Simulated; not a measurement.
# CoO: how settings move the results, part 4 of 4

This session on CoO sets out to test the mixing preconditioner, then sweep the SCF method.

DFT PBEsol, scalar-relativistic, plane waves, PAW.

### 9 SCF method: msr1

Input file input.yaml:

```yaml
crystal:
  lattice:
    - [-1.5080001529, 1.5080001529, 2.1072499549]
    - [1.5080001529, -1.5080001529, 2.1072499549]
    - [1.5080001529, 1.5080001529, -2.1072499549]
  atoms:
    - { symbol: Co, position: [0.0, 0.0, 0.0], spin: 2.74 }
    - { symbol: O, position: [0.5, 0.5, 0.0], spin: 0.38 }
basis:
  ecutwfc: 420
kpoints:
  mp_grid: { grid: [20, 20, 20] }
hamiltonian:
  xc: pbesol
scf:
  occupations: { method: gaussian, width: 0.1 }
  mixing: { algorithm: msr1 }
  max_iter: 120
  lower_state_search: "off"
  initial_density: { chi_scale: 0, normalization: atom }
output:
  forces: true
  stress: true
  eigenvalues: true
  populations: true
magnetization:
  spin_polarized: true
```

Command:

```console
$ dft run input.yaml --threads 1 --pin off --max-ram 2560MiB --backend cpu --events-out ev --progress --plain --runs-dir out
```

The program printed:

```text
Warning: RAYON_NUM_THREADS=1 ignored (pool sized by the plan → 1); use --threads N
Engine: dft, x86_64-unknown-linux-gnu
Pseudopotentials: kind: paw
Pseudopotential: Co, paw, valence charge 17, recommended cutoff 420 eV (normal), Co.paw
Pseudopotential: O, paw, valence charge 6, recommended cutoff 420 eV (normal), O.paw
Functional definition: PBEsol
  exchange = pbesol_x
  correlation = pbesol_c
Crystal: 2 atoms, lattice volume = 19.168 Å³
Basis set: ecut = 420 eV, 339 PW (Γ), exchange–correlation on 48×48×48 points (8 copies of the dense FFT grid, shifted against one another)
Bands: 18, of which v1, the nominal top of the filled ones, is band 12 counted from 1 (11 counted from 0)
Symmetry: 16 space group operations
Space group: I4/mmm (ITA 139), of the structure as read, at distance tolerance 2.7e-5 Å
Magnetic group: BNS 139.531 (UNI 1191), of the structure as read, at distance tolerance 2.7e-5 Å
k-points: 641 of 8000
Non-local potential: Co, projectors of the file, l = 0: 3, l = 1: 2, l = 2: 3, l = 3: 1
Non-local potential: O, projectors of the file, l = 0: 2, l = 1: 2, l = 2: 1
PAW form: soft (Blöchl's): semilocal exchange-correlation on the pseudo side does not see the compensation charge
PAW frozen core: Co, regenerated for the run's functional, and the local potential with it (the file was generated under x = pbe(κ = 0.804, μ = 0.2195149727645171), c = pbe(β = 0.06672455060314922))
PAW frozen core: O, regenerated for the run's functional, and the local potential with it (the file was generated under x = pbe(κ = 0.804, μ = 0.2195149727645171), c = pbe(β = 0.06672455060314922))
PAW one-centre angular grid: Co, 590 points (default); XC on 64 Gauss nodes
PAW one-centre angular grid: O, 110 points (default); XC on 64 Gauss nodes
Initial density: superposition of atomic densities (neutral atoms: chi_scale 0, normalization atom)
Starting moments: Σ|m| = 3.12 μB on 2 of 2 sites
Initial wavefunctions: pseudopotential atomic-orbital guess
Functional: x = pbesol(κ = 0.804, μ = 0.12345679012345678), c = pbesol(β = 0.046)
SCF iter   1: F=—  HF=-5652.578799 eV  |F-HF|=—  |Δ(HF+E_count)|=         —  Δρ=8.42e-2 (↑6.29e-2 ↓8.42e-2)  dr2=2.31e0  dr2_m=4.28e-1  M=3.000 μB ∫|m|=3.002 μB  β_m=0.30  ethr=3.10e-3  ⟨swp⟩=4.4  Hψ=92712  notcnv=0
preconditioner: auto → none  [metal: Δε(μ)=0.000 eV  Ē_g=15.693 eV  σ=0.100 eV  W_gap=0.00  n_scr=8 (ndim 8)  ℏωp=32.8 eV  f_vac=0.000  D(μ)=4.08/eV (n_scr^D=64)  sad-step TF]
SCF iter   2: F=—  HF=-5652.272982 eV  |F-HF|=—  |Δ(HF+E_count)|=   3.06e-1  Δρ=4.44e-2 (↑4.00e-2 ↓4.44e-2)  dr2=5.89e-1  dr2_m=1.69e-1  M=2.999 μB ∫|m|=3.002 μB  β_m=0.30  ethr=3.10e-3  ⟨swp⟩=2.0  Hψ=39365  notcnv=0  defer=1419
SCF iter   3: F=—  HF=-5652.193230 eV  |F-HF|=—  |Δ(HF+E_count)|=   7.98e-2  Δρ=2.48e-2 (↑1.60e-2 ↓2.48e-2)  dr2=4.95e-2  dr2_m=4.41e-2  M=2.933 μB ∫|m|=2.937 μB  β_m=0.30  ethr=2.56e-3  ⟨swp⟩=2.4  Hψ=36610  notcnv=0  defer=1439
SCF iter   4: F=—  HF=-5652.219096 eV  |F-HF|=—  |Δ(HF+E_count)|=   2.59e-2  Δρ=1.60e-2 (↑9.76e-3 ↓1.60e-2)  dr2=7.50e-3  dr2_m=2.52e-2  M=2.934 μB ∫|m|=2.940 μB  β_m=0.30  ethr=2.15e-4  ⟨swp⟩=2.0  Hψ=35336  notcnv=0  defer=1460
SCF iter   5: F=—  HF=-5652.237926 eV  |F-HF|=—  |Δ(HF+E_count)|=   1.88e-2  Δρ=9.43e-3 (↑8.51e-3 ↓9.43e-3)  dr2=1.01e-3  dr2_m=1.38e-2  M=2.927 μB ∫|m|=2.935 μB  β_m=1.00  ethr=3.26e-5  ⟨swp⟩=2.1  Hψ=31369  notcnv=0  defer=1460
SCF iter   6: F=—  HF=-5652.249688 eV  |F-HF|=—  |Δ(HF+E_count)|=   1.18e-2  Δρ=3.45e-3 (↑2.56e-3 ↓3.45e-3)  dr2=5.19e-4  dr2_m=1.13e-3  M=2.938 μB ∫|m|=2.953 μB  β_m=1.00  ethr=4.41e-6  ⟨swp⟩=2.0  Hψ=38447  notcnv=0  defer=1460
SCF iter   7: F=—  HF=-5652.254075 eV  |F-HF|=—  |Δ(HF+E_count)|=   4.39e-3  Δρ=2.23e-3 (↑6.14e-4 ↓2.23e-3)  dr2=1.11e-3  dr2_m=1.41e-4  M=2.932 μB ∫|m|=2.948 μB  β_m=0.30  ethr=2.26e-6  ⟨swp⟩=2.0  Hψ=36031  notcnv=0  defer=1460
SCF iter   8: F=—  HF=-5652.257710 eV  |F-HF|=—  |Δ(HF+E_count)|=   3.63e-3  Δρ=1.46e-3 (↑9.87e-4 ↓1.46e-3)  dr2=1.87e-4  dr2_m=2.29e-4  M=2.947 μB ∫|m|=2.963 μB  β_m=1.00  ethr=2.26e-6  ⟨swp⟩=2.1  Hψ=35437  notcnv=0  defer=1462
SCF iter   9: F=—  HF=-5652.259293 eV  |F-HF|=—  |Δ(HF+E_count)|=   1.58e-3  Δρ=9.18e-4 (↑5.68e-4 ↓9.18e-4)  dr2=2.12e-4  dr2_m=2.27e-5  M=2.950 μB ∫|m|=2.966 μB  β_m=1.00  ethr=8.14e-7  ⟨swp⟩=1.5  Hψ=26676  notcnv=0  defer=1463
SCF iter  10: F=—  HF=-5652.260532 eV  |F-HF|=—  |Δ(HF+E_count)|=   1.24e-3  Δρ=9.79e-4 (↑6.67e-4 ↓9.79e-4)  dr2=2.78e-4  dr2_m=1.50e-5  M=2.952 μB ∫|m|=2.969 μB  β_m=0.30  ethr=8.14e-7  ⟨swp⟩=1.0  Hψ=21714  notcnv=0  defer=1463
Mixer restart at iter 10: flushing history
spin-set hold released at iteration 10 (site moments contracting): the magnetisation degrees of freedom join the quasi-Newton model from the next iteration; the mixer history was flushed
SCF iter  11: F=—  HF=-5652.261270 eV  |F-HF|=—  |Δ(HF+E_count)|=   7.38e-4  Δρ=1.02e-3 (↑3.87e-4 ↓1.02e-3)  dr2=1.20e-4  dr2_m=3.22e-5  M=2.948 μB ∫|m|=2.964 μB  β_m=0.43  ethr=8.14e-7  ⟨swp⟩=2.0  Hψ=32817  notcnv=0  defer=1464
SCF iter  12: F=—  HF=-5652.261863 eV  |F-HF|=—  |Δ(HF+E_count)|=   5.93e-4  Δρ=1.50e-3 (↑6.07e-4 ↓1.50e-3)  dr2=4.47e-4  dr2_m=9.76e-5  M=2.956 μB ∫|m|=2.973 μB  β_m=0.50  ethr=5.22e-7  ⟨swp⟩=2.2  Hψ=35881  notcnv=0  defer=1470
SCF iter  13: F=—  HF=-5652.262105 eV  |F-HF|=—  |Δ(HF+E_count)|=   2.42e-4  Δρ=4.99e-4 (↑3.09e-4 ↓4.99e-4)  dr2=1.59e-5  dr2_m=2.56e-5  M=2.955 μB ∫|m|=2.972 μB  β_m=0.75  ethr=5.22e-7  ⟨swp⟩=2.2  Hψ=36153  notcnv=0  defer=1481
SCF iter  14: F=—  HF=-5652.262119 eV  |F-HF|=—  |Δ(HF+E_count)|=   1.36e-5  Δρ=3.40e-4 (↑7.72e-5 ↓3.40e-4)  dr2=1.72e-5  dr2_m=3.92e-6  M=2.956 μB ∫|m|=2.972 μB  β_m=0.68  ethr=6.91e-8  ⟨swp⟩=2.4  Hψ=39061  notcnv=0  defer=1499
SCF iter  15: F=—  HF=-5652.262115 eV  |F-HF|=—  |Δ(HF+E_count)|=   3.41e-6  Δρ=6.44e-5 (↑6.44e-5 ↓4.78e-5)  dr2=7.67e-7  dr2_m=3.05e-7  M=2.955 μB ∫|m|=2.972 μB  β_m=0.66  ethr=6.91e-8  ⟨swp⟩=2.5  Hψ=33303  notcnv=0  defer=1499
SCF iter  16: F=-5652.262115 eV  HF=-5652.262115 eV  |F-HF|=1.29e-9  |Δ(HF+E_count)|=   1.57e-7  Δρ=2.44e-5 (↑8.40e-6 ↓2.44e-5)  dr2=2.61e-8  dr2_m=3.73e-8  M=2.955 μB ∫|m|=2.972 μB  ethr=4.35e-10  ⟨swp⟩=7.4  Hψ=95553  notcnv=0
SCF 1 converged in 16 iterations: F = -5652.262115 eV  dr2 = 2.61e-8
SCF converged after 16 iterations
Magnetization: 2.9554 μB (12.9777 up, 10.0223 down)
Absolute magnetization: 2.9721 μB (∫|ρ↑−ρ↓|, with the PAW one-centre terms)
Spin contamination: 0.0075 ħ² per cell (⟨S²⟩ above its minimum at these occupations)
Per-site moments (μB) at R_I (Å): [(2.49142166526355, 0.8692406063962499), (0.34090706276422744, 0.8692406063962499)]
Free energy (F): -5652.262115 eV
Harris-Foulkes:  -5652.262115 eV  (|F-HF|=1.29e-9)
Internal energy: -5652.242836 eV  (E = F + TS)
E sigma→0 (E₀):  -5652.252476 eV
Entropy (-TS):   -0.019279 eV (-9.640 meV/atom)
Fermi energy:    13.972856 eV
--- Per-component energies (eV) ---
  E_band       = -303.912856
  E_kinetic    = 616.816046
  E_local      = -3419.515903  (includes V_loc(G=0)·N_el)
  E_nonlocal   = 515.681926
  E_hartree    = 1400.950887
  E_xc         = -226.205677
  E_vxc        = -292.216788  (∫ρ·V_xc dr)
  E_paw        = -1638.206125  (= ΣΔE_a)
  E_vpaw       = -526.587054  (= ΣTr[D̂ρ^β])
  E_aug_tail   = 0.002443  (compensation charges beyond the density's cutoff)
  E_ewald      = -2901.990140
  E_core_change = 0.223707  (= ΣΔE_core)
  E_smearing   = -0.019279  (= −TS)
  E_closure    = -0.000000  (closes the sum)
  Σ components = -5652.262115   (vs F -5652.262115, Δ=0.00e0)
--- Forces (eV/Å), atoms counted from 1 ---
  atom   1  Co     0.00000000     0.00000000     0.00000000
  atom   2  O     -0.00000000    -0.00000000     0.00000000
  max |Σ_I F_I| component: 3.55e-30 eV/Å
--- Stress (GPa, compression-positive) ---
       -9.224205       0.000000       0.000000
        0.000000      -9.224205       0.000000
       -0.000000      -0.000000      -8.870326
  P = ⅓ Tr σ = -9.1062 GPa (-91.062 kbar)
--- Band table (eV; the first three rows and the last of 1282) ---
  k-point 0 ↑: bands = ["-82.6725", "-46.1073", "-46.0525", "-46.0525", "-6.3993", "10.6281", "10.6406", "10.6434", "10.6657", "10.6657", "10.7428", "10.7428", "10.8396", "14.7612", "30.4272", "31.7966", "31.7966", "31.8342"]
  k-point 1 ↑: bands = ["-82.6725", "-46.1077", "-46.0535", "-46.0529", "-6.3637", "9.8516", "10.3607", "10.4209", "10.6512", "10.7205", "11.0167", "11.0909", "11.2874", "15.0192", "29.7213", "31.4874", "31.5030", "32.6853"]
  k-point 2 ↑: bands = ["-82.6722", "-46.1088", "-46.0561", "-46.0539", "-6.2609", "9.0091", "10.0713", "10.1340", "10.6558", "10.6760", "11.3226", "11.3935", "11.6986", "15.7131", "28.7547", "30.8213", "30.9066", "31.8821"]
  k-point 640 ↓: bands = ["-79.6310", "-43.1577", "-43.1092", "-43.1092", "-4.4499", "7.3537", "9.9540", "9.9540", "11.6455", "14.1340", "14.1340", "14.3506", "14.8084", "20.4602", "24.1597", "26.0307", "30.0421", "30.0421"]
--- Löwdin populations: 2 sites ---
  site symbol       q [e]    m [muB]
     0     Co     15.9203     2.5322
     1      O      6.9510     0.4296
  spilling = 0.005597 (of n_electrons = 23.000000)
```

Run time: 1.7 min. Hardware: 1 thread of Intel Xeon at 2.50GHz (Skylake/Cascade Lake), shared host; peak memory 0.61 GiB.

This run gives -2826.1262 eV/atom at zero smearing, pressure -9.11 GPa and no gap on the mesh. Site moments in spheres: Co +2.49, O +0.34 μB; cell moment 2.96 μB.

### 10 SCF method set to davidson

input.yaml: that of step 9 with these lines changed.

```diff
@@ -16,6 +16,3 @@
   occupations: { method: gaussian, width: 0.1 }
-  mixing: { algorithm: msr1 }
-  max_iter: 120
-  lower_state_search: "off"
-  initial_density: { chi_scale: 0, normalization: atom }
+  eigensolver: { kind: davidson }
 output:
```

Command:

```console
$ dft run input.yaml --threads 1 --pin off --max-ram 2560MiB --backend cpu --events-out ev --progress --plain --runs-dir out
```

The program printed:

```text
Warning: RAYON_NUM_THREADS=1 ignored (pool sized by the plan → 1); use --threads N
[... 7 set-up lines as earlier in the session ...]
Crystal: 2 atoms, lattice volume = 19.168 Å³
Basis set: ecut = 420 eV, 339 PW (Γ), exchange–correlation on 48×48×48 points (8 copies of the dense FFT grid, shifted against one another)
Bands: 18, of which v1, the nominal top of the filled ones, is band 12 counted from 1 (11 counted from 0)
[... 2 set-up lines as earlier in the session ...]
Magnetic group: BNS 139.531 (UNI 1191), of the structure as read, at distance tolerance 2.7e-5 Å
k-points: 641 of 8000
[... 7 set-up lines as earlier in the session ...]
Initial density: superposition of atomic densities (chi_scale 0.1, normalization cell, long waves kept (reshape's long-wave potential 0.00 eV rms))
Starting moments: Σ|m| = 3.12 μB on 2 of 2 sites
[... 2 set-up lines as earlier in the session ...]
iter 1 solved again at ethr=3.53e-2 eV; its pass at ethr=1.00e-1 eV (dr2=8.12e0 eV) is discarded
SCF iter   1: F=—  HF=-5651.359624 eV  |F-HF|=—  |Δ(HF+E_count)|=         —  Δρ=1.78e-1 (↑8.25e-2 ↓1.78e-1)  dr2=8.11e0  dr2_m=1.02e0  M=1.995 μB ∫|m|=1.995 μB  β_m=0.30  ethr=3.53e-2  ⟨swp⟩=2.0  Hψ=117639  notcnv=0
Mixer restart at iter 1: flushing history
preconditioner: auto → none  [metal: Δε(μ)=0.001 eV  Ē_g=14.709 eV  σ=0.100 eV  W_gap=0.01  n_scr=8 (ndim 8)  ℏωp=32.8 eV  f_vac=0.000  D(μ)=5.20/eV (n_scr^D=112)  sad-step TF]
SCF iter   2: F=—  HF=-5651.221856 eV  |F-HF|=—  |Δ(HF+E_count)|=   1.38e-1  Δρ=7.06e-2 (↑3.80e-2 ↓7.06e-2)  dr2=1.73e0  dr2_m=1.47e-1  M=2.278 μB ∫|m|=2.280 μB  β_m=0.39  ethr=3.53e-2  ⟨swp⟩=2.0  Hψ=46163  notcnv=0  defer=1
iter 3 solved again at ethr=5.10e-4 eV; its pass at ethr=7.50e-3 eV (dr2=1.17e-1 eV) is discarded
SCF iter   3: F=—  HF=-5651.528333 eV  |F-HF|=—  |Δ(HF+E_count)|=   3.06e-1  Δρ=4.14e-2 (↑2.42e-2 ↓4.14e-2)  dr2=1.12e-1  dr2_m=1.18e-1  M=2.680 μB ∫|m|=2.685 μB  β_m=0.50  ethr=5.10e-4  ⟨swp⟩=2.4  Hψ=98500  notcnv=0  defer=18
SCF iter   4: F=—  HF=-5651.991094 eV  |F-HF|=—  |Δ(HF+E_count)|=   4.63e-1  Δρ=5.04e-2 (↑2.17e-2 ↓5.04e-2)  dr2=2.07e-1  dr2_m=1.79e-1  M=2.876 μB ∫|m|=2.885 μB  β_m=0.69  ethr=4.85e-4  ⟨swp⟩=3.0  Hψ=56024  notcnv=0  defer=19
SCF iter   5: F=—  HF=-5652.232496 eV  |F-HF|=—  |Δ(HF+E_count)|=   2.41e-1  Δρ=1.45e-2 (↑1.45e-2 ↓9.55e-3)  dr2=4.57e-2  dr2_m=1.31e-2  M=2.966 μB ∫|m|=2.979 μB  β_m=0.69  ethr=4.85e-4  ⟨swp⟩=3.0  Hψ=61130  notcnv=0  defer=10
SCF iter   6: F=—  HF=-5652.259740 eV  |F-HF|=—  |Δ(HF+E_count)|=   2.72e-2  Δρ=8.75e-3 (↑5.30e-3 ↓8.75e-3)  dr2=7.57e-3  dr2_m=6.53e-3  M=2.958 μB ∫|m|=2.974 μB  β_m=0.68  ethr=1.99e-4  ⟨swp⟩=3.0  Hψ=58565  notcnv=0  defer=17
SCF iter   7: F=—  HF=-5652.261983 eV  |F-HF|=—  |Δ(HF+E_count)|=   2.24e-3  Δρ=4.24e-3 (↑1.09e-3 ↓4.24e-3)  dr2=2.49e-3  dr2_m=7.27e-4  M=2.954 μB ∫|m|=2.970 μB  β_m=0.69  ethr=3.29e-5  ⟨swp⟩=2.9  Hψ=40679  notcnv=0  defer=1
SCF iter   8: F=—  HF=-5652.262115 eV  |F-HF|=—  |Δ(HF+E_count)|=   1.33e-4  Δρ=8.48e-4 (↑1.69e-4 ↓8.48e-4)  dr2=9.58e-5  dr2_m=3.01e-5  M=2.954 μB ∫|m|=2.971 μB  β_m=0.84  ethr=1.08e-5  ⟨swp⟩=3.0  Hψ=42806  notcnv=0  defer=1
SCF iter   9: F=—  HF=-5652.262114 eV  |F-HF|=—  |Δ(HF+E_count)|=   1.15e-6  Δρ=1.91e-4 (↑1.04e-4 ↓1.91e-4)  dr2=2.18e-6  dr2_m=3.56e-6  M=2.955 μB ∫|m|=2.972 μB  β_m=0.92  ethr=4.17e-7  ⟨swp⟩=3.0  Hψ=45218  notcnv=0  defer=1
SCF iter  10: F=—  HF=-5652.262115 eV  |F-HF|=—  |Δ(HF+E_count)|=   7.61e-7  Δρ=4.22e-5 (↑2.42e-5 ↓4.22e-5)  dr2=9.42e-8  dr2_m=1.24e-7  M=2.955 μB ∫|m|=2.972 μB  β_m=0.96  ethr=9.47e-9  ⟨swp⟩=3.2  Hψ=47331  notcnv=0  defer=1
SCF iter  11: F=—  HF=-5652.262115 eV  |F-HF|=—  |Δ(HF+E_count)|=   5.12e-8  Δρ=3.93e-5 (↑1.35e-5 ↓3.93e-5)  dr2=1.73e-7  dr2_m=1.03e-7  M=2.955 μB ∫|m|=2.972 μB  β_m=0.98  ethr=4.09e-10  ⟨swp⟩=3.6  Hψ=55997  notcnv=0  defer=1
SCF iter  12: F=—  HF=-5652.262115 eV  |F-HF|=—  |Δ(HF+E_count)|=   6.78e-9  Δρ=5.01e-6 (↑3.32e-6 ↓5.01e-6)  dr2=1.03e-9  dr2_m=2.20e-9  M=2.955 μB ∫|m|=2.972 μB  β_m=0.99  ethr=4.09e-10  ⟨swp⟩=2.9  Hψ=43370  notcnv=0  defer=1
SCF iter  13: F=-5652.262115 eV  HF=-5652.262115 eV  |F-HF|=8.01e-10  |Δ(HF+E_count)|=  8.49e-10  Δρ=2.28e-6 (↑1.61e-6 ↓2.28e-6)  dr2=9.95e-10  dr2_m=4.60e-10  M=2.955 μB ∫|m|=2.972 μB  ethr=4.48e-12  ⟨swp⟩=4.0  Hψ=57133  notcnv=0
SCF 1 converged in 13 iterations: F = -5652.262115 eV  dr2 = 9.95e-10
  Residual-converged pass: ⟨swp⟩=1.3  Hψ=23485  notcnv=0  max |occ|·‖R‖ = 6.7e-6 eV (tolerance 6.7e-6 eV)  dr2=9.95e-10  dr2_m=4.60e-10  dr2_onsite=4.50e-10  max |Δocc| = 2.8e-11
the search or the solves at the SCF's close seem to have found levels that the self-consistency loop had missed (the run counts 3). By its estimate they hold under 1e-12 electrons; where the run keeps them, the occupations were computed again with them
SCF converged after 13 iterations
Magnetization: 2.9554 μB (12.9777 up, 10.0223 down)
Absolute magnetization: 2.9722 μB (∫|ρ↑−ρ↓|, with the PAW one-centre terms)
Spin contamination: 0.0075 ħ² per cell (⟨S²⟩ above its minimum at these occupations)
Per-site moments (μB) at R_I (Å): [(2.491421706147385, 0.8692406063962499), (0.3409410836949772, 0.8692406063962499)]
Free energy (F): -5652.262115 eV
Harris-Foulkes:  -5652.262115 eV  (|F-HF|=8.01e-10)
Internal energy: -5652.242837 eV  (E = F + TS)
E sigma→0 (E₀):  -5652.252476 eV
Entropy (-TS):   -0.019278 eV (-9.639 meV/atom)
Fermi energy:    13.972862 eV
--- Per-component energies (eV) ---
  E_band       = -303.913460
  E_kinetic    = 616.815321
  E_local      = -3419.520731  (includes V_loc(G=0)·N_el)
  E_nonlocal   = 515.683381
  E_hartree    = 1400.955391
  E_xc         = -226.205443
  E_vxc        = -292.216487  (∫ρ·V_xc dr)
  E_paw        = -1638.206767  (= ΣΔE_a)
  E_vpaw       = -526.587569  (= ΣTr[D̂ρ^β])
  E_aug_tail   = 0.002443  (compensation charges beyond the density's cutoff)
  E_ewald      = -2901.990140
  E_core_change = 0.223707  (= ΣΔE_core)
  E_smearing   = -0.019278  (= −TS)
  E_closure    = -0.000000  (closes the sum)
  Σ components = -5652.262115   (vs F -5652.262115, Δ=0.00e0)
--- Forces (eV/Å), atoms counted from 1 ---
  atom   1  Co     0.00000000    -0.00000000    -0.00000000
  atom   2  O     -0.00000000     0.00000000     0.00000000
  max |Σ_I F_I| component: 3.94e-31 eV/Å
--- Stress (GPa, compression-positive) ---
       -9.223313       0.000000      -0.000000
        0.000000      -9.223313       0.000000
        0.000000       0.000000      -8.871853
  P = ⅓ Tr σ = -9.1062 GPa (-91.062 kbar)
--- Band table (eV; the first three rows and the last of 1282) ---
  k-point 0 ↑: bands = ["-82.6726", "-46.1077", "-46.0525", "-46.0525", "-6.3993", "10.6281", "10.6406", "10.6433", "10.6658", "10.6658", "10.7425", "10.7425", "10.8398", "14.7612", "30.4273", "31.7965", "31.7965", "31.8343"]
  k-point 1 ↑: bands = ["-82.6726", "-46.1081", "-46.0534", "-46.0528", "-6.3637", "9.8516", "10.3606", "10.4210", "10.6511", "10.7202", "11.0165", "11.0911", "11.2874", "15.0192", "29.7213", "31.4875", "31.5029", "32.6853"]
  k-point 2 ↑: bands = ["-82.6722", "-46.1092", "-46.0560", "-46.0538", "-6.2609", "9.0091", "10.0712", "10.1341", "10.6555", "10.6759", "11.3224", "11.3937", "11.6986", "15.7131", "28.7547", "30.8214", "30.9065", "31.8821"]
  k-point 640 ↓: bands = ["-79.6311", "-43.1579", "-43.1092", "-43.1092", "-4.4498", "7.3538", "9.9541", "9.9541", "11.6454", "14.1341", "14.1341", "14.3507", "14.8082", "20.4601", "24.1598", "26.0306", "30.0421", "30.0421"]
--- Löwdin populations: 2 sites ---
  site symbol       q [e]    m [muB]
     0     Co     15.9203     2.5322
     1      O      6.9509     0.4296
  spilling = 0.005597 (of n_electrons = 23.000000)
```

It took 2.4 min on 1 thread of Intel Xeon at 2.50GHz (Skylake/Cascade Lake), shared host; peak memory 0.54 GiB.

This run gives -2826.1262 eV/atom at zero smearing, pressure -9.11 GPa and no gap on the mesh. Site moments in spheres: Co +2.49, O +0.34 μB; cell moment 2.96 μB.

### 11 Summary: the SCF method

Broyden and MSR1 are mixers and start from plain atomic densities here; direct minimisation and the Davidson eigensolver start from the program's default start, so the two pairs are not like for like.

```csv
SCF method,converged,SCF cycles,energy above the lowest (meV/atom),CPU time
broyden,yes,19,0.00,1.9 min
msr1,yes,16,0.00,1.7 min
davidson,yes,13,0.00,2.3 min
```

CPU times come from a shared host, so they are rough.

Residual dr2 (eV) at cycles 1, 3, 5 and 9:

```csv
SCF method,1,3,5,9
broyden,2.3e+00,5.0e-02,5.2e-03,1.6e-04
msr1,2.3e+00,5.0e-02,1.0e-03,2.1e-04
davidson,8.1e+00,1.1e-01,4.6e-02,2.2e-06
```

These runs hit the time limit and are left out: direct-min.

### 12 What came out

What follows sums up all 4 parts.

```
                            quantity                 value
fewest cycles, mixing preconditioner  14 with local-kerker
           fewest cycles, SCF method      13 with davidson
```

**Reading.** Cycles by mixing preconditioner: 14 for local-kerker, up to 23 for kerker-dos. The converged energies agree, as they must where the state is the same. Cycles by SCF method: 13 for davidson, up to 19 for broyden. Cycles differ in cost: the least time, 1.7 min, goes to msr1, and the two pairs had different starts. With one magnetic atom in the cell only ferromagnetic order fits, and no U was applied, so an antiferromagnetic state was not tested. Without a U such compounds often come out metallic though many are antiferromagnetic insulators.
